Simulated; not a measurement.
# C₂H₆AlFO: single points with varied inputs, part 2 of 2

Gaussian basis; the settings change from run to run. The steps go on from the part before.

## Step 6: B3LYP5/def2-TZVPD

Options: density fitting with cc-pVTZ-jkfit, a grid of angular degree 11.

in.yaml

```yaml
crystal:
  periodic: [false, false, false]
  atoms:
    - {symbol: C, position_ang: [-1.007236, -0.558145, 0.828655]}
    - {symbol: C, position_ang: [-0.278763, 0.512432, 0.080198]}
    - {symbol: O, position_ang: [1.180978, 0.435291, 0.362462]}
    - {symbol: F, position_ang: [-0.690376, 1.733136, 0.537885]}
    - {symbol: Al, position_ang: [0.779649, 0.240707, -1.561014]}
    - {symbol: H, position_ang: [-2.075908, -0.474276, 0.627302]}
    - {symbol: H, position_ang: [-0.680138, -1.548996, 0.508035]}
    - {symbol: H, position_ang: [-0.857550, -0.452211, 1.911678]}
    - {symbol: H, position_ang: [1.405820, -0.133112, 1.109040]}
    - {symbol: H, position_ang: [1.362728, 1.463322, -2.374103]}
    - {symbol: H, position_ang: [0.926195, -1.275047, -2.009540]}
basis:
  gaussian: {orbitals: def2-TZVPD, fitting: {mean_field: cc-pVTZ-jkfit}, final_grid: {core_spheres: 5, valence_spheres: 4, degree: 11}}
hamiltonian: {xc: {name: B3LYP5}}
output: {forces: true}
```

Run with:

```
dft run in.yaml --threads 4 --pin off --events-out ev --progress --plain --max-ram 10444MiB
```

What it wrote, shortened:

```text
Functional definition: B3LYP5
  name "B3LYP5"
  cite "Stephens, Devlin, Chabalowski & Frisch, J. Phys. Chem. 98, 11623 (1994) doi:10.1021/j100096a001"
  cite "Becke, Phys. Rev. A 38, 3098 (1988) doi:10.1103/PhysRevA.38.3098"
  cite "Lee, Yang & Parr, Phys. Rev. B 37, 785 (1988) doi:10.1103/PhysRevB.37.785"
  cite "Vosko, Wilk & Nusair, Can. J. Phys. 58, 1200 (1980) doi:10.1139/p80-159"
[...]
617 factors; integrals over basis functions are off by at most 8.3e-1 eV
[...]
mean field -13531.23878690 eV, -497.2638536154 hartree, gradient 4.2e-5 eV, S^2 0.000000; 0 other end points of the search recorded, 0 dependent functions left out
[...]
reference -13531.23917042 eV, -497.2638677096 hartree; 24, 24 occupied and 227, 227 virtual orbitals, 617 factors
Total energy: -13531.23917042 eV, -497.2638677096 hartree
Atom 0 at    -1.007236    -0.558145     0.828655 Å, force    -0.147896    -0.149422     0.279748 eV/Å
Atom 1 at    -0.278763     0.512432     0.080198 Å, force    -0.163718    -0.334031    -0.384689 eV/Å
Atom 2 at     1.180978     0.435291     0.362462 Å, force     0.324019    -0.000500     0.009086 eV/Å
Atom 3 at    -0.690376     1.733136     0.537885 Å, force    -0.142338     0.514042     0.166464 eV/Å
Atom 4 at     0.779649     0.240707    -1.561014 Å, force     0.014169     0.054780    -0.228956 eV/Å
Atom 5 at    -2.075908    -0.474276     0.627302 Å, force     0.015897    -0.001220    -0.008573 eV/Å
Atom 6 at    -0.680138    -1.548996     0.508035 Å, force    -0.047562    -0.071570     0.012442 eV/Å
Atom 7 at    -0.857550    -0.452211     1.911678 Å, force     0.041383     0.020605    -0.112343 eV/Å
Atom 8 at     1.405820    -0.133112     1.109040 Å, force     0.091222    -0.072494     0.259969 eV/Å
Atom 9 at     1.362728     1.463322    -2.374103 Å, force    -0.011223    -0.039617     0.007365 eV/Å
Atom 10 at     0.926195    -1.275047    -2.009540 Å, force     0.026046     0.079427    -0.000513 eV/Å
Dipole moment:    -0.013007    -0.465161     0.370003 e Å
```

Wall time 2.3 s (4 threads of Arm Neoverse V1, shared host); peak memory 0.43 GiB.

Largest force 0.559 eV/Å, dipole 2.86 D.

## Step 7: SPW92/def2-TZVPP

Options: charge -1, multiplicity 2, the search for lower states set to off.

Edit in.yaml of step 6 so:

```diff
@@ -15,4 +15,7 @@
 basis:
-  gaussian: {orbitals: def2-TZVPD, fitting: {mean_field: cc-pVTZ-jkfit}, final_grid: {core_spheres: 5, valence_spheres: 4, degree: 11}}
-hamiltonian: {xc: {name: B3LYP5}}
+  gaussian: {orbitals: def2-TZVPP}
+total_charge: -1
+magnetization: {spin_polarized: true, initial_magnetization: 1}
+hamiltonian: {xc: {name: SPW92}}
+scf: {lower_state_search: off}
 output: {forces: true}
```

Same command.

What it wrote, shortened:

```text
Functional definition: SPW92
  name "SPW92"
  cite "Dirac, Proc. Camb. Phil. Soc. 26, 376 (1930) doi:10.1017/S0305004100016108"
  cite "Slater, Phys. Rev. 81, 385 (1951) doi:10.1103/PhysRev.81.385"
  cite "Perdew & Wang, Phys. Rev. B 45, 13244 (1992) doi:10.1103/PhysRevB.45.13244"
[...]
1290 factors; their error is unknown
[...]
mean field -13453.74087577 eV, -494.4158579116 hartree, gradient 8.2e-6 eV, S^2 0.751549; 0 other end points of the search recorded, 0 dependent functions left out
[...]
reference -13453.74091783 eV, -494.4158594573 hartree; 25, 24 occupied and 225, 226 virtual orbitals, 1290 factors
Total energy: -13453.74091783 eV, -494.4158594573 hartree
Atom 0 at    -1.007236    -0.558145     0.828655 Å, force     0.121705     0.464684    -0.294347 eV/Å
Atom 1 at    -0.278763     0.512432     0.080198 Å, force     0.874897    -0.488509     0.041528 eV/Å
Atom 2 at     1.180978     0.435291     0.362462 Å, force    -1.154996     1.322257    -1.278171 eV/Å
Atom 3 at    -0.690376     1.733136     0.537885 Å, force    -0.377230     0.399820     0.326872 eV/Å
Atom 4 at     0.779649     0.240707    -1.561014 Å, force    -0.300988    -0.156588    -0.620585 eV/Å
Atom 5 at    -2.075908    -0.474276     0.627302 Å, force    -0.421677     0.048535    -0.083871 eV/Å
Atom 6 at    -0.680138    -1.548996     0.508035 Å, force     0.190003    -0.225568    -0.095943 eV/Å
Atom 7 at    -0.857550    -0.452211     1.911678 Å, force     0.165342     0.026537     0.350004 eV/Å
Atom 8 at     1.405820    -0.133112     1.109040 Å, force     0.660793    -1.348634     1.787762 eV/Å
Atom 9 at     1.362728     1.463322    -2.374103 Å, force     0.164487     0.251680    -0.094621 eV/Å
Atom 10 at     0.926195    -1.275047    -2.009540 Å, force     0.077664    -0.294215    -0.038629 eV/Å
Dipole moment:    -0.667992    -0.048662     0.988101 e Å
Checks for a lower state left out: stability, starts, cluster_reference, orbital_swaps, neighbouring_geometries, increment
```

It took 2.3 s on 4 threads of Arm Neoverse V1, shared host; peak memory 0.35 GiB.

Largest force 2.335 eV/Å, ⟨S²⟩ 0.752.

## Step 8: B3LYP5/6-31G*

Options: charge +1, multiplicity 2, a point charge of 1.00 e beside it.

Edit in.yaml of step 7 so:

```diff
@@ -15,7 +15,5 @@
 basis:
-  gaussian: {orbitals: def2-TZVPP}
-total_charge: -1
+  gaussian: {orbitals: "6-31G*", point_charges: [{charge: 1.00, position_ang: [4.396, 0.613, -0.386]}]}
+total_charge: 1
 magnetization: {spin_polarized: true, initial_magnetization: 1}
-hamiltonian: {xc: {name: SPW92}}
-scf: {lower_state_search: off}
-output: {forces: true}
+hamiltonian: {xc: {name: B3LYP5}}
```

The command is unchanged.

What it wrote, shortened:

```text
Functional definition: B3LYP5
  name "B3LYP5"
  cite "Stephens, Devlin, Chabalowski & Frisch, J. Phys. Chem. 98, 11623 (1994) doi:10.1021/j100096a001"
  cite "Becke, Phys. Rev. A 38, 3098 (1988) doi:10.1103/PhysRevA.38.3098"
  cite "Lee, Yang & Parr, Phys. Rev. B 37, 785 (1988) doi:10.1103/PhysRevB.37.785"
  cite "Vosko, Wilk & Nusair, Can. J. Phys. 58, 1200 (1980) doi:10.1139/p80-159"
[...]
899 factors; integrals over basis functions are off by at most 8.8e-4 eV
[...]
mean field -13514.71938149 eV, -496.6567766638 hartree, gradient 2.1e-5 eV, S^2 0.752540; 3 other end points of the search recorded, 0 dependent functions left out
reference -13514.71962206 eV, -496.6567855047 hartree; 24, 23 occupied and 67, 68 virtual orbitals, 899 factors
Total energy: -13514.71962206 eV, -496.6567855047 hartree
```

Run time: 3.3 s. Hardware: 4 threads of Arm Neoverse V1, shared host; peak memory 0.25 GiB.

⟨S²⟩ 0.753.

## Step 9: wB97M-V/6-31++G**

This run has density fitting with cc-pVTZ-jkfit, relativity set to none, high accuracy.

Edit in.yaml of step 8 so:

```diff
@@ -15,5 +15,4 @@
 basis:
-  gaussian: {orbitals: "6-31G*", point_charges: [{charge: 1.00, position_ang: [4.396, 0.613, -0.386]}]}
-total_charge: 1
-magnetization: {spin_polarized: true, initial_magnetization: 1}
-hamiltonian: {xc: {name: B3LYP5}}
+  gaussian: {orbitals: "6-31++G**", fitting: {mean_field: cc-pVTZ-jkfit}}
+hamiltonian: {xc: {name: wB97M-V}, pseudopotentials: {relativity: none}}
+accuracy: high
```

Launched as before.

What it wrote, shortened:

```text
Functional definition: wB97M-V
  name "wB97M-V"
  cite "Mardirossian & Head-Gordon, J. Chem. Phys. 144, 214110 (2016) doi:10.1063/1.4952647"
  cite "Becke, J. Chem. Phys. 107, 8554 (1997) doi:10.1063/1.475007"
  cite "Vydrov & Van Voorhis, J. Chem. Phys. 133, 244103 (2010) doi:10.1063/1.3521275"
  # Of w^i u^j: cxij and so on, Table III.
[...]
  gx(w, u) = 1 - cx + cx01*u + cx10*w
  gss(w, u) = css00 + css04*u^4 + css10*w + css20*w^2 + css43*w^4*u^3
  gos(w, u) = cos00 + cos10*w + (cos20 + cos21*u)*w^2 + (cos60 + cos61*u)*w^6
[...]
      + integral(e_c_pw_mod_opposite_spin*gos(b97_w_opposite, b97_u_opposite)) + vv10(b, c)
617 factors; integrals over basis functions are off by at most 1.2e-1 eV
617 factors; integrals over basis functions are off by at most 2.6e-4 eV
[...]
mean field -13529.26229862 eV, -497.1912190110 hartree, gradient 8.3e-8 eV, S^2 0.000000; 0 other end points of the search recorded, 0 dependent functions left out
reference -13529.26230691 eV, -497.1912193156 hartree; 24, 24 occupied and 111, 111 virtual orbitals, 617 factors
Total energy: -13529.26230691 eV, -497.1912193156 hartree
```

It took 35 s on 4 threads of Arm Neoverse V1, shared host; peak memory 0.7 GiB.

## Step 10: wB97/x2c-TZVPPall

Options: finite nuclei, a point charge of 1.00 e beside it, the search for lower states set to light.

Edit in.yaml of step 9 so:

```diff
@@ -15,4 +15,5 @@
 basis:
-  gaussian: {orbitals: "6-31++G**", fitting: {mean_field: cc-pVTZ-jkfit}}
-hamiltonian: {xc: {name: wB97M-V}, pseudopotentials: {relativity: none}}
-accuracy: high
+  gaussian: {orbitals: x2c-TZVPPall, nuclear_model: gaussian, point_charges: [{charge: 1.00, position_ang: [6.366, 0.282, 0.170]}]}
+hamiltonian: {xc: {name: wB97}}
+scf: {lower_state_search: light}
+output: {forces: true}
```

Same command.

What it wrote, shortened:

```text
Functional definition: wB97
  name "wB97"
  cite "Chai & Head-Gordon, J. Chem. Phys. 128, 084106 (2008) doi:10.1063/1.2834918"
  cite "Becke, J. Chem. Phys. 107, 8554 (1997) doi:10.1063/1.475007"
[...]
  # The coefficients of nought are those of the uniform gas.
[...]
      + integral(e_c_pw_opposite_spin*poly(b97_u_opposite, 1, cos1, cos2, cos3, cos4))
1288 factors; their error is unknown
427 factors; integrals over basis functions are off by at most 3.2e-5 eV
[...]
mean field -13550.70518398 eV, -497.9792305134 hartree, gradient 6.0e-5 eV, S^2 0.000000; 0 other end points of the search recorded, 0 dependent functions left out
[...]
reference -13550.70517180 eV, -497.9792300659 hartree; 24, 24 occupied and 226, 226 virtual orbitals, 1288 factors
Total energy: -13550.70517180 eV, -497.9792300659 hartree
Relativity: scalar
[...]
Atom 1 at    -0.278763     0.512432     0.080198 Å, force    -0.257353    -0.105912    -0.502031 eV/Å
Atom 2 at     1.180978     0.435291     0.362462 Å, force     0.699338    -0.145758     0.441194 eV/Å
Atom 3 at    -0.690376     1.733136     0.537885 Å, force    -0.007597     0.270603     0.096769 eV/Å
Atom 4 at     0.779649     0.240707    -1.561014 Å, force    -0.399462     0.007084    -0.222161 eV/Å
Atom 5 at    -2.075908    -0.474276     0.627302 Å, force     0.037065     0.008337    -0.002626 eV/Å
Atom 6 at    -0.680138    -1.548996     0.508035 Å, force    -0.010748    -0.020346    -0.004508 eV/Å
Atom 7 at    -0.857550    -0.452211     1.911678 Å, force    -0.004611     0.012822    -0.039344 eV/Å
Atom 8 at     1.405820    -0.133112     1.109040 Å, force    -0.185524     0.076805    -0.054042 eV/Å
Atom 9 at     1.362728     1.463322    -2.374103 Å, force     0.085241    -0.106778     0.104178 eV/Å
Atom 10 at     0.926195    -1.275047    -2.009540 Å, force     0.105433     0.124613     0.061277 eV/Å
Dipole moment:    -0.206245    -0.469297     0.377329 e Å
```

Run time: 7.5 s. Hardware: 4 threads of Arm Neoverse V1, shared host; peak memory 0.51 GiB.

Largest force 0.840 eV/Å, dipole 3.06 D.

## Step 11: The runs in one table

```csv
level,charge,multiplicity,geometry,functions,energy (eV),time
SPW92/6-31++G**,0,1,relaxed,135,-13451.016,0.95 s
wB97X-V/def2-TZVPD,0,1,relaxed,251,-13532.078,17 s
revPBE0/x2c-TZVPPall,-1,2,shaken,250,-13546.425,10 s
B2PLYP/def2-mTZVP,0,1,relaxed,121,-13525.024,5 s
B3LYP5/def2-TZVPD,0,1,relaxed,251,-13531.239,2.3 s
SPW92/def2-TZVPP,-1,2,relaxed,250,-13453.741,2.3 s
B3LYP5/6-31G*,1,2,"relaxed, point charge",91,-13514.720,3.3 s
wB97M-V/6-31++G**,0,1,relaxed,135,-13529.262,35 s
wB97/x2c-TZVPPall,0,1,"relaxed, point charge",250,-13550.705,7.5 s
```

## Step 12: Summary of results

The summary covers parts 1 to 2.

| quantity | value |
| --- | --- |
| runs | 9 |
| quickest | SPW92/6-31++G**, 0.95 s |
| slowest | wB97M-V/6-31++G**, 35 s |
| spread of total energies, same state and geometry | 81.1 eV |
| dipole, same state and geometry | 2.86 to 3.04 D |

Run time spans a factor of 36, from SPW92/6-31++G** to wB97M-V/6-31++G**. The jobs differ in tasks and options as well as level. The totals spread over 81 eV; they can't be compared across methods or bases. At the PBE0-D4/def2-TZVP geometry and in the same state, the sound runs without point charges leave forces up to 0.92 eV/Å (SPW92/6-31++G**). At that geometry and state the dipole changes by 7 % between the lowest and highest value.
